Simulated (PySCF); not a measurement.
# Ways to converge the SCF of BeI

Do solver options change the result for BeI, or only the number of cycles?

The runs use PySCF 2.14.0; method and basis as typed in the scripts.

2 further runs of the same task are left out: 2 for a known fault of the program.

### Step 1. The starting structure

BeI: 2 atoms, charge 0, spin multiplicity 2.

Bond lengths: Be1–I2 2.005 Å.

### Step 2. The run that the others are compared with

input.py

```python
from pyscf import gto, scf

mol = gto.M(
    atom='Be 0 0 0; I 0 0 2.005',
    basis='def2-svp',
    ecp={'I': 'def2-svp'},
    charge=0,
    spin=1,
    verbose=4,
)
mf = scf.ROHF(mol)
mf.kernel()
mf.dip_moment()
print('orbital energies (hartree):', mf.mo_energy[..., max(0, mol.nelec[1]-3):mol.nelec[0]+3].round(4))
```

Launch:

```console
$ OMP_NUM_THREADS=1 python input.py
```

The log of this run is left out.

It gives: E(SCF) = -311.274375 Eh, 11 cycles, μ = 0.12 D.

The bond length is a typed value, not an optimised one.

### Step 3. Point-group symmetry on

Run 1 changes point-group symmetry: off → on.

Edit input.py of step 2 so:

```diff
@@ -8,2 +8,3 @@
     spin=1,
+    symmetry=True,
     verbose=4,
```

Launch:

```console
$ OMP_NUM_THREADS=1 python input.py
```

Output, cut to the lines that bear on the results:

```text
[lines on the frontier levels of each cycle are left out]
PySCF version 2.14.0

[INPUT] verbose = 4
[INPUT] num. atoms = 2
[INPUT] num. electrons = 29
[INPUT] charge = 0
[INPUT] spin (= nelec alpha-beta = 2S) = 1
[INPUT] symmetry True subgroup None
[INPUT] Mole.unit = angstrom
[INPUT] Symbol           X                Y                Z      unit          X                Y                Z       unit  Magmom
[INPUT]  1 Be     0.000000000000   0.000000000000   0.000000000000 AA    0.000000000000   0.000000000000   0.000000000000 Bohr   0.0
[INPUT]  2 I      0.000000000000   0.000000000000   2.005000000000 AA    0.000000000000   0.000000000000   3.788900879753 Bohr   0.0

nuclear repulsion = 26.3928783501247
point group symmetry = Coov
symmetry origin: [0.        0.        3.5230131]
symmetry axis x: [1. 0. 0.]
symmetry axis y: [0. 1. 0.]
symmetry axis z: [0. 0. 1.]
num. orbitals of irrep A1 = 15
num. orbitals of irrep E1x = 8
num. orbitals of irrep E1y = 8
num. orbitals of irrep E2x = 2
num. orbitals of irrep E2y = 2
number of shells = 15
number of NR pGTOs = 80
number of NR cGTOs = 35
basis = def2-svp
ecp = {'I': 'def2-svp'}

******** <class 'pyscf.scf.hf_symm.SymAdaptedROHF'> ********
method = SymAdaptedROHF
initial guess = minao
damping factor = 0
level_shift factor = 0
DIIS = <class 'pyscf.scf.diis.CDIIS'>
diis_start_cycle = 1
diis_space = 8
diis_damp = 0
SCF conv_tol = 1e-09
SCF conv_tol_grad = None
SCF max_cycles = 50
direct_scf = True
direct_scf_tol = 1e-13
num. doubly occ = 14  num. singly occ = 1
Freeze 0 electrons in irreps []
    29 free electrons in irreps A1 E1x E1y E2x E2y
Set gradient conv threshold to 3.16228e-05
init E= -279.555951960449
cycle= 1 E= -310.228170598556  delta_E= -30.7  |g|= 2.13  |ddm|= 5.54
cycle= 2 E= -310.824924902409  delta_E= -0.597  |g|= 1.17  |ddm|= 3.89
cycle= 3 E= -311.248429578568  delta_E= -0.424  |g|= 0.187  |ddm|= 1.35
cycle= 4 E= -311.272193315665  delta_E= -0.0238  |g|= 0.0395  |ddm|= 0.455
cycle= 5 E= -311.274213268367  delta_E= -0.00202  |g|= 0.011  |ddm|= 0.14
cycle= 6 E= -311.274369411097  delta_E= -0.000156  |g|= 0.00215  |ddm|= 0.0459
cycle= 7 E= -311.27437483617  delta_E= -5.43e-06  |g|= 0.000567  |ddm|= 0.00698
cycle= 8 E= -311.274375216029  delta_E= -3.8e-07  |g|= 0.000176  |ddm|= 0.00225
cycle= 9 E= -311.274375258896  delta_E= -4.29e-08  |g|= 4.48e-05  |ddm|= 0.00081
cycle= 10 E= -311.274375261003  delta_E= -2.11e-09  |g|= 4.8e-06  |ddm|= 0.00022
cycle= 11 E= -311.274375261025  delta_E= -2.22e-11  |g|= 7.35e-07  |ddm|= 1.72e-05
Extra cycle  E= -311.274375261026  delta_E= -2.27e-13  |g|= 2.32e-07  |ddm|= 2.18e-06
converged SCF energy = -311.274375261026
Dipole moment(X, Y, Z, Debye):  0.00000,  0.00000, -0.12447
orbital energies (hartree): [-0.4815 -0.3969 -0.3969 -0.1207  0.0731  0.0731  0.1361]
```

Wall time 0.82 s (1 thread of Arm Neoverse V1, shared host); peak memory 0.14 GiB.

This run: E(SCF) = -311.274375 Eh (no change), 11 cycles, μ = 0.12 D.

### Step 4. Initial guess mod_huckel

Run 2 changes initial guess: minao → mod_huckel.

Edit input.py of step 2 so:

```diff
@@ -11,2 +11,3 @@
 mf = scf.ROHF(mol)
+mf.init_guess = 'mod_huckel'
 mf.kernel()
```

Launch:

```console
$ OMP_NUM_THREADS=1 python input.py
```

Output:

```text
PySCF version 2.14.0

[INPUT] verbose = 4
[INPUT] num. atoms = 2
[INPUT] num. electrons = 29
[INPUT] charge = 0
[INPUT] spin (= nelec alpha-beta = 2S) = 1
[INPUT] symmetry False subgroup None
[INPUT] Mole.unit = angstrom
[INPUT] Symbol           X                Y                Z      unit          X                Y                Z       unit  Magmom
[INPUT]  1 Be     0.000000000000   0.000000000000   0.000000000000 AA    0.000000000000   0.000000000000   0.000000000000 Bohr   0.0
[INPUT]  2 I      0.000000000000   0.000000000000   2.005000000000 AA    0.000000000000   0.000000000000   3.788900879753 Bohr   0.0

nuclear repulsion = 26.3928783501247
number of shells = 15
number of NR pGTOs = 80
number of NR cGTOs = 35
basis = def2-svp
ecp = {'I': 'def2-svp'}

******** <class 'pyscf.scf.rohf.ROHF'> ********
method = ROHF
initial guess = mod_huckel
damping factor = 0
level_shift factor = 0
DIIS = <class 'pyscf.scf.diis.CDIIS'>
diis_start_cycle = 1
diis_space = 8
diis_damp = 0
SCF conv_tol = 1e-09
SCF conv_tol_grad = None
SCF max_cycles = 50
direct_scf = True
direct_scf_tol = 1e-13
num. doubly occ = 14  num. singly occ = 1
Set gradient conv threshold to 3.16228e-05
Initial guess from on-the-fly Huckel, doi:10.1021/acs.jctc.8b01089,
employing the updated GWH rule from doi:10.1021/ja00480a005.
Initial guess from on-the-fly Huckel, doi:10.1021/acs.jctc.8b01089,
employing the updated GWH rule from doi:10.1021/ja00480a005.
Spherically averaged atomic HF for {'I', 'Be'}

******** <class 'pyscf.scf.atom_hf.AtomSphAverageRHF'> ********
method = AtomSphAverageRHF
initial guess = minao
damping factor = 0
level_shift factor = 0
DIIS = <class 'pyscf.scf.diis.CDIIS'>
diis_start_cycle = 1
diis_space = 8
diis_damp = 0
SCF conv_tol = 1e-09
SCF conv_tol_grad = None
SCF max_cycles = 50
direct_scf = True
direct_scf_tol = 1e-13
atom = Be
Set gradient conv threshold to 3.16228e-05
Initial guess from minao.
init E= -14.5491023025163
cycle= 1 E= -14.553490738585  delta_E= -0.00439  |g|=    0  |ddm|= 0.294
cycle= 2 E= -14.553709395306  delta_E= -0.000219  |g|=    0  |ddm|= 0.0795
cycle= 3 E= -14.5537268704627  delta_E= -1.75e-05  |g|=    0  |ddm|= 0.0294
cycle= 4 E= -14.5537268706616  delta_E= -1.99e-10  |g|=    0  |ddm|= 0.000105
Extra cycle  E= -14.5537268706622  delta_E= -6.18e-13  |g|=    0  |ddm|= 4.18e-06
Atomic HF for atom  Be  converged. SCF energy = -14.5537268706622

******** <class 'pyscf.scf.atom_hf.AtomSphAverageRHF'> ********
method = AtomSphAverageRHF
initial guess = minao
damping factor = 0
level_shift factor = 0
DIIS = <class 'pyscf.scf.diis.CDIIS'>
diis_start_cycle = 1
diis_space = 8
diis_damp = 0
SCF conv_tol = 1e-09
SCF conv_tol_grad = None
SCF max_cycles = 50
direct_scf = True
direct_scf_tol = 1e-13
atom = I
Set gradient conv threshold to 3.16228e-05
Initial guess from minao.
init E= -264.636557067808
cycle= 1 E= -295.856582700366  delta_E= -31.2  |g|=    0  |ddm|= 7.13
cycle= 2 E= -296.456534784314  delta_E= -0.6  |g|=    0  |ddm|= 3.62
cycle= 3 E= -296.50085547937  delta_E= -0.0443  |g|=    0  |ddm|= 0.575
cycle= 4 E= -296.50092027826  delta_E= -6.48e-05  |g|=    0  |ddm|= 0.0452
cycle= 5 E= -296.500922042523  delta_E= -1.76e-06  |g|=    0  |ddm|= 0.00754
cycle= 6 E= -296.500922061485  delta_E= -1.9e-08  |g|=    0  |ddm|= 0.000817
cycle= 7 E= -296.500922061649  delta_E= -1.63e-10  |g|=    0  |ddm|= 8.76e-05
Extra cycle  E= -296.500922061649  delta_E= -1.71e-13  |g|=    0  |ddm|= 1.3e-06
Atomic HF for atom  I  converged. SCF energy = -296.500922061649

init E= -311.068671855881
  HOMO = -0.20431182296594  LUMO = 0.00810728730065543  gap/eV = 5.78022
cycle= 1 E= -311.242511867569  delta_E= -0.174  |g|= 0.217  |ddm|= 1.31
  HOMO = -0.0968142305073529  LUMO = 0.0856159251962022  gap/eV = 4.96418
cycle= 2 E= -311.269812650124  delta_E= -0.0273  |g|= 0.0979  |ddm|= 0.49
  HOMO = -0.126499607568991  LUMO = 0.0706602667308219  gap/eV = 5.36499
cycle= 3 E= -311.274068791445  delta_E= -0.00426  |g|= 0.0139  |ddm|= 0.141
  HOMO = -0.122045501132985  LUMO = 0.0725252746694876  gap/eV = 5.29454
cycle= 4 E= -311.274369558332  delta_E= -0.000301  |g|= 0.00283  |ddm|= 0.0644
  HOMO = -0.12045064496103  LUMO = 0.073230628452598  gap/eV = 5.27034
cycle= 5 E= -311.274374928138  delta_E= -5.37e-06  |g|= 0.000595  |ddm|= 0.00635
  HOMO = -0.120644447712878  LUMO = 0.073121923073325  gap/eV = 5.27265
cycle= 6 E= -311.274375240068  delta_E= -3.12e-07  |g|= 0.000135  |ddm|= 0.00198
  HOMO = -0.120652129885662  LUMO = 0.073130378130842  gap/eV = 5.27309
cycle= 7 E= -311.274375260089  delta_E= -2e-08  |g|= 3.32e-05  |ddm|= 0.000497
  HOMO = -0.120648421028962  LUMO = 0.0731293271625007  gap/eV = 5.27296
cycle= 8 E= -311.274375260982  delta_E= -8.92e-10  |g|= 7.09e-06  |ddm|= 0.000107
  HOMO = -0.120650405861142  LUMO = 0.0731286681482436  gap/eV = 5.27300
Extra cycle  E= -311.274375261018  delta_E= -3.64e-11  |g|= 2.78e-06  |ddm|= 1.6e-05
converged SCF energy = -311.274375261018
Dipole moment(X, Y, Z, Debye):  0.00000,  0.00000, -0.12446
orbital energies (hartree): [-0.4815 -0.3969 -0.3969 -0.1207  0.0731  0.0731  0.1361]
```

Run time: 0.89 s. Hardware: 1 thread of Arm Neoverse V1, shared host.

Result: E(SCF) = -311.274375 Eh (no change), 8 cycles, μ = 0.12 D.

### Step 5. DIIS space 4

Run 3 changes DIIS space: default → 4.

Edit input.py of step 2 so:

```diff
@@ -11,2 +11,3 @@
 mf = scf.ROHF(mol)
+mf.diis_space = 4
 mf.kernel()
```

Launch:

```console
$ OMP_NUM_THREADS=1 python input.py
```

Output, cut to the lines that bear on the results:

```text
[lines on the frontier levels of each cycle are left out]
PySCF version 2.14.0

[INPUT] verbose = 4
[INPUT] num. atoms = 2
[INPUT] num. electrons = 29
[INPUT] charge = 0
[INPUT] spin (= nelec alpha-beta = 2S) = 1
[INPUT] symmetry False subgroup None
[INPUT] Mole.unit = angstrom
[INPUT] Symbol           X                Y                Z      unit          X                Y                Z       unit  Magmom
[INPUT]  1 Be     0.000000000000   0.000000000000   0.000000000000 AA    0.000000000000   0.000000000000   0.000000000000 Bohr   0.0
[INPUT]  2 I      0.000000000000   0.000000000000   2.005000000000 AA    0.000000000000   0.000000000000   3.788900879753 Bohr   0.0

nuclear repulsion = 26.3928783501247
number of shells = 15
number of NR pGTOs = 80
number of NR cGTOs = 35
basis = def2-svp
ecp = {'I': 'def2-svp'}

******** <class 'pyscf.scf.rohf.ROHF'> ********
method = ROHF
initial guess = minao
damping factor = 0
level_shift factor = 0
DIIS = <class 'pyscf.scf.diis.CDIIS'>
diis_start_cycle = 1
diis_space = 4
diis_damp = 0
SCF conv_tol = 1e-09
SCF conv_tol_grad = None
SCF max_cycles = 50
direct_scf = True
direct_scf_tol = 1e-13
num. doubly occ = 14  num. singly occ = 1
Set gradient conv threshold to 3.16228e-05
init E= -279.555951960449
cycle= 1 E= -310.228170598556  delta_E= -30.7  |g|= 2.13  |ddm|= 5.54
cycle= 2 E= -310.824924902408  delta_E= -0.597  |g|= 1.17  |ddm|= 3.89
cycle= 3 E= -311.248429578568  delta_E= -0.424  |g|= 0.187  |ddm|= 1.35
cycle= 4 E= -311.272193315665  delta_E= -0.0238  |g|= 0.0395  |ddm|= 0.455
cycle= 5 E= -311.274213268367  delta_E= -0.00202  |g|= 0.011  |ddm|= 0.14
cycle= 6 E= -311.27436892785  delta_E= -0.000156  |g|= 0.00227  |ddm|= 0.0459
cycle= 7 E= -311.274374755813  delta_E= -5.83e-06  |g|= 0.000653  |ddm|= 0.00668
cycle= 8 E= -311.274375203047  delta_E= -4.47e-07  |g|= 0.000212  |ddm|= 0.00172
cycle= 9 E= -311.274375257424  delta_E= -5.44e-08  |g|= 5.7e-05  |ddm|= 0.000563
cycle= 10 E= -311.274375260927  delta_E= -3.5e-09  |g|= 1.3e-05  |ddm|= 0.000178
cycle= 11 E= -311.274375261017  delta_E= -9.01e-11  |g|= 3.85e-06  |ddm|= 3.07e-05
Extra cycle  E= -311.274375261025  delta_E= -7.28e-12  |g|= 1.61e-06  |ddm|= 1.02e-05
converged SCF energy = -311.274375261025
Dipole moment(X, Y, Z, Debye):  0.00000,  0.00000, -0.12449
orbital energies (hartree): [-0.4815 -0.3969 -0.3969 -0.1206  0.0731  0.0731  0.1361]
```

Run time: 0.86 s. Hardware: 1 thread of Arm Neoverse V1, shared host.

Result: E(SCF) = -311.274375 Eh (no change), 11 cycles, μ = 0.12 D.

### Step 6. Side by side

| run | E(SCF) (hartree) | from base (eV) | cycles | SCF dipole (D) |
| --- | --- | --- | --- | --- |
| base | -311.274375 | 0 | 11 | 0.12 |
| point-group symmetry on | -311.274375 | 0.0000 | 11 | 0.12 |
| initial guess mod_huckel | -311.274375 | 0.0000 | 8 | 0.12 |
| DIIS space 4 | -311.274375 | 0.0000 | 11 | 0.12 |

Wall time on 1 thread of Arm Neoverse V1, shared host, start-up included: base 0.86 s; point-group symmetry on 0.82 s; initial guess mod_huckel 0.89 s; DIIS space 4 0.86 s.

Distance from each run's final energy (log10 hartree) by cycle:

```csv
run,cycle 1,cycle 2,cycle 3,cycle 5,cycle 8,cycle 12
base,0.0,-0.3,-1.6,-3.8,-7.3,done
point-group symmetry on,0.0,-0.3,-1.6,-3.8,-7.3,done
initial guess mod_huckel,-1.5,-2.3,-3.5,-6.5,-10.4,done
DIIS space 4,0.0,-0.3,-1.6,-3.8,-7.2,done
```

What this shows: With point-group symmetry on or initial guess mod_huckel or DIIS space 4 the SCF ends at the base energy. The base needs 11 cycles and the run with initial guess mod_huckel needs 8.
